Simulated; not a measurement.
# P: a listed cell, distorted in several ways, part 2 of 2

A set of self-consistent runs on P under moves of single atoms, random distortions, further strains and shifts, other functionals, to map its energy surface near the listed cell.

DFT PBE, scalar-relativistic, plane waves, PAW.

**6. A further run, with the input changed**

File input.yaml:

```yaml
crystal:
  lattice:
    - [1.7579789816, 1.0149696383, 3.2820641319]
    - [-1.7579789816, 1.0149696383, 3.2820641319]
    - [0.0, -2.0299392765, 3.2820641319]
  atoms:
    - { symbol: P, position: [0.2334706797, 0.2334706797, 0.2334706797] }
    - { symbol: P, position: [0.7665293203, 0.7665293203, 0.7665293203] }
basis:
  ecutwfc: 500
kpoints:
  mp_grid: { grid: [15, 15, 15] }
hamiltonian:
  xc: r2scan
scf:
  occupations: { method: gaussian, width: 0.1 }
  max_iter: 80
output:
  forces: true
  eigenvalues: true
  stress: true
total_charge: 0.5
```

Started as:

```sh
$ dft run input.yaml --threads 1 --pin off --max-ram 1331MiB --backend cpu --events-out ev --progress --plain --runs-dir out
```

The log of the run (excerpt; [...] marks lines left out):

```text
Warning: RAYON_NUM_THREADS=1 ignored (pool sized by the plan → 1); use --threads N
[...]
Pseudopotentials: kind: paw
Pseudopotential: P, paw, valence charge 5, recommended cutoff 500 eV (meta_gga), P.paw
Functional definition: r2SCAN
[...]
Crystal: 2 atoms, lattice volume = 35.137 Å³
Basis set: ecut = 500 eV, 899 PW (Γ), exchange–correlation on 120×120×120 points (64 copies of the dense FFT grid, shifted against one another)
Bands: 9, of which v1, the nominal top of the filled ones, is band 5 counted from 1 (4 counted from 0)
Symmetry: 12 space group operations
Space group: R-3m (ITA 166), of the structure as read, at distance tolerance 3.3e-5 Å
k-points: 344 of 3375
[...]
SCF iter   1: F=—  HF=-1522.010560 eV  |F-HF|=—  |Δ(HF+E_count)|=         —  Δρ=8.20e-3  dr2=3.72e-2  dr2_τ=7.67e-3  ethr=1.77e-3  ⟨swp⟩=6.8  Hψ=27013  notcnv=0
[...]
SCF iter   6: F=-1521.994807 eV  HF=-1521.994807 eV  |F-HF|=1.61e-11  |Δ(HF+E_count)|=   1.91e-8  Δρ=5.53e-7  dr2=1.06e-10  dr2_τ=9.44e-12  ethr=7.96e-10  ⟨swp⟩=6.2  Hψ=20024  notcnv=0
[...]
SCF converged after 6 iterations
Free energy (F): -1521.994807 eV
[...]
E sigma→0 (E₀):  -1521.993104 eV
Entropy (-TS):   -0.003406 eV (-1.703 meV/atom)
Fermi energy:    7.515931 eV
[...]
--- Forces (eV/Å), atoms counted from 1 ---
  atom   1  P      0.00000000    -0.00000000    -2.01731401
  atom   2  P     -0.00000000     0.00000000     2.01731401
[...]
--- Stress (GPa, compression-positive) ---
       -9.232130      -0.000000      -0.000000
       -0.000000      -9.232130      -0.000000
       -0.000000      -0.000000     -12.469705
  P = ⅓ Tr σ = -10.3113 GPa (-103.113 kbar)
--- Band table (eV; the first three rows and the last of 344) ---
  k-point 0: bands = ["-7.2675", "4.4707", "5.2870", "6.5994", "6.5994", "11.4359", "12.1120", "12.1120", "15.1816"]
[...]
```

Run time: 28 s. Hardware: 1 thread of an x86-64 CPU, shared host; peak memory 0.54 GiB.

**7. Can this result be trusted?**

The run converged and reported no error. Convergence says nothing about whether the input makes sense.

In the input, total_charge is 0.5. The typed charge changes the electron count, so this is no longer the system that was meant.

The way back: delete total_charge (the default then holds).

```
    run     ending   energy change  pressure (GPa)  gap (eV)  force (eV/Å)  cycles  time
 step 5  converged               -            -9.1      0.00          1.55       7  31 s
altered  converged  not comparable           -10.3      0.00          2.02       6  28 s
```

A change of charge puts the total energy on another scale; the pressure goes from -9.1 to -10.3 GPa and the largest force goes from 1.55 to 2.02 eV/Å. A charged periodic cell is neutralised by a uniform background, so its energy and pressure also depend on the cell's size.

**8. A random distortion, cell strained**

What differs from the listed cell: strain xx, yy, zz, yz, xz, xy = -0.5, -1.0, +0.0, +0.2, -0.3, +0.0 %; atoms moved by 0.06 Å root mean square, at most 0.06 Å.

File input.yaml:

```yaml
crystal:
  lattice:
    - [1.7082901607, 0.9930977592, 3.1274310029]
    - [-1.7263171176, 0.9930977592, 3.1373711799]
    - [-0.0090134784, -1.9670418766, 3.1263034423]
  atoms:
    - { symbol: P, position: [0.239744031, 0.2124047996, 0.2381184012] }
    - { symbol: P, position: [0.760255969, 0.7875952004, 0.7618815988] }
basis:
  ecutwfc: 420
kpoints:
  mp_grid: { grid: [14, 14, 14] }
hamiltonian:
  xc: pbe
scf:
  occupations: { method: gaussian, width: 0.1 }
output:
  forces: true
  stress: true
  eigenvalues: true
```

Started as:

```sh
$ dft run input.yaml --threads 1 --pin off --max-ram 1331MiB --backend cpu --events-out ev --progress --plain --runs-dir out
```

The log of the run (excerpt; [...] marks lines left out):

```text
Warning: RAYON_NUM_THREADS=1 ignored (pool sized by the plan → 1); use --threads N
[...]
Pseudopotentials: kind: paw
Pseudopotential: P, paw, valence charge 5, recommended cutoff 420 eV (normal), P.paw
Functional definition: PBE
[...]
Crystal: 2 atoms, lattice volume = 31.826 Å³
Basis set: ecut = 420 eV, 613 PW (Γ), exchange–correlation on 50×50×50 points (8 copies of the dense FFT grid, shifted against one another)
Bands: 9, of which v1, the nominal top of the filled ones, is band 5 counted from 1 (4 counted from 0)
Symmetry: 2 space group operations
Space group: P-1 (ITA 2), of the structure as read, at distance tolerance 3.2e-5 Å
k-points: 1376 of 2744
[...]
SCF iter   1: F=—  HF=-1511.233313 eV  |F-HF|=—  |Δ(HF+E_count)|=         —  Δρ=2.93e-3  dr2=2.64e-3  ethr=1.77e-3  ⟨swp⟩=6.3  Hψ=108595  notcnv=0
[...]
SCF iter   6: F=-1511.232655 eV  HF=-1511.232655 eV  |F-HF|=2.98e-8  |Δ(HF+E_count)|=   9.12e-8  Δρ=1.10e-5  dr2=4.65e-8  ethr=1.00e-9  ⟨swp⟩=7.6  Hψ=72131  notcnv=0
[...]
SCF converged after 6 iterations
Free energy (F): -1511.232655 eV
[...]
E sigma→0 (E₀):  -1511.231789 eV
Entropy (-TS):   -0.001731 eV (-0.866 meV/atom)
Fermi energy:    10.289152 eV
[...]
--- Forces (eV/Å), atoms counted from 1 ---
  atom   1  P     -0.35452234     0.16824233    -0.03542295
  atom   2  P      0.35452234    -0.16824233     0.03542295
[...]
--- Stress (GPa, compression-positive) ---
        3.425618      -0.856176      -1.273900
       -0.856176       3.133791       0.715202
       -1.273900       0.715202      -0.947481
  P = ⅓ Tr σ = 1.8706 GPa (18.706 kbar)
--- Band table (eV; the first three rows and the last of 1376) ---
  k-point 0: bands = ["-6.1850", "6.8498", "6.9413", "7.4349", "8.0142", "11.9981", "12.7543", "13.7562", "15.6242"]
[...]
```

Wall time 49 s (1 thread of an x86-64 CPU, shared host); peak memory 0.69 GiB.

**9. A change within a subgroup**

The change: strain xx, yy, zz, yz, xz, xy = -2.6, -3.3, -1.4, +0.5, -0.8, -0.6 %; atoms moved by 0.10 Å root mean square, at most 0.10 Å.

File input.yaml:

```yaml
crystal:
  lattice:
    - [1.6499791134, 0.9682999962, 3.0762490017]
    - [-1.7131141135, 0.9890777273, 3.1044473511]
    - [-0.013573457, -1.9130614544, 3.0762398902]
  atoms:
    - { symbol: P, position: [0.2315876214, 0.195718936, 0.2315876214] }
    - { symbol: P, position: [0.7684123786, 0.804281064, 0.7684123786] }
basis:
  ecutwfc: 420
kpoints:
  mp_grid: { grid: [14, 14, 14] }
hamiltonian:
  xc: pbe
scf:
  occupations: { method: gaussian, width: 0.1 }
output:
  forces: true
  stress: true
  eigenvalues: true
```

Started as:

```sh
$ dft run input.yaml --threads 1 --pin off --max-ram 1331MiB --backend cpu --events-out ev --progress --plain --runs-dir out
```

The log of the run (excerpt; [...] marks lines left out):

```text
Warning: 2 symmetry operations that the atoms keep within the bar at which the run's group was sought (crystal.symmetry.tolerance 1.0e-5, or twice it) were not taken beside the 2 unitary ones that the detection took (of a slab, those that keep its plane). If the more symmetric cell is [...]
Warning: RAYON_NUM_THREADS=1 ignored (pool sized by the plan → 1); use --threads N
[...]
Pseudopotentials: kind: paw
Pseudopotential: P, paw, valence charge 5, recommended cutoff 420 eV (normal), P.paw
Functional definition: PBE
[...]
Crystal: 2 atoms, lattice volume = 30.005 Å³
Basis set: ecut = 420 eV, 589 PW (Γ), exchange–correlation on 50×50×50 points (8 copies of the dense FFT grid, shifted against one another)
Bands: 9, of which v1, the nominal top of the filled ones, is band 5 counted from 1 (4 counted from 0)
Symmetry: 2 space group operations
k-points: 1376 of 2744
[...]
SCF iter   1: F=—  HF=-1510.892425 eV  |F-HF|=—  |Δ(HF+E_count)|=         —  Δρ=2.33e-3  dr2=1.33e-3  ethr=1.77e-3  ⟨swp⟩=6.4  Hψ=111064  notcnv=0
[...]
SCF iter   6: F=-1510.892208 eV  HF=-1510.892208 eV  |F-HF|=1.79e-8  |Δ(HF+E_count)|=   6.03e-8  Δρ=8.81e-6  dr2=2.68e-8  ethr=9.99e-10  ⟨swp⟩=5.5  Hψ=77754  notcnv=0
[...]
SCF converged after 6 iterations
Free energy (F): -1510.892208 eV
[...]
E sigma→0 (E₀):  -1510.891222 eV
Entropy (-TS):   -0.001972 eV (-0.986 meV/atom)
Fermi energy:    11.118234 eV
[...]
--- Forces (eV/Å), atoms counted from 1 ---
  atom   1  P     -0.99060998     0.57183198     2.28816749
  atom   2  P      0.99060998    -0.57183198    -2.28816749
[...]
--- Stress (GPa, compression-positive) ---
       17.068182       3.515372      -3.503458
        3.515372      21.126049       2.021717
       -3.503459       2.021718      12.074619
  P = ⅓ Tr σ = 16.7563 GPa (167.563 kbar)
--- Band table (eV; the first three rows and the last of 1376) ---
  k-point 0: bands = ["-6.2579", "7.3645", "8.0046", "8.0178", "8.5635", "11.9959", "12.7944", "14.2867", "16.9555"]
[...]
```

It took 51 s on 1 thread of an x86-64 CPU, shared host; peak memory 0.67 GiB.

Sizes of the forces (eV/Å): P1 2.56, P2 2.56.

**10. Summary of results**

What follows sums up all 2 parts.

```
step                                             case  energy (meV/atom)  pressure (GPa)  largest force (eV/Å)  gap on the mesh (eV)
   2                   a distortion of lower symmetry               +0.0            -0.4                  2.02                  0.00
   3           random moves and strain, cell strained             -162.0            -2.0                  0.45                  0.00
   4                                   one atom moved             -180.9             0.2                  0.12                  0.00
   5  another functional, on a distorted cell: r2SCAN                n/a            -9.1                  1.55                  0.00
   8               a random distortion, cell strained            -166.7*             1.9                  0.39                  0.00
   9                       a change within a subgroup              +3.6*            16.8                  2.56                  0.00
```

Energies are counted from step 2, with the smearing taken to zero; a star marks another k mesh, which can shift energies by itself, so starred rows don't rank against the others. Other atoms or functionals have another zero of energy (n/a). A gap of 0.00 means none on the mesh at this level.

**Reading.** Among the distorted cells of the listed formula and level the largest force, 2.56 eV/Å, comes in step 9, shared by 2 atoms. The distorted cells of the listed formula and level show no gap on the mesh.
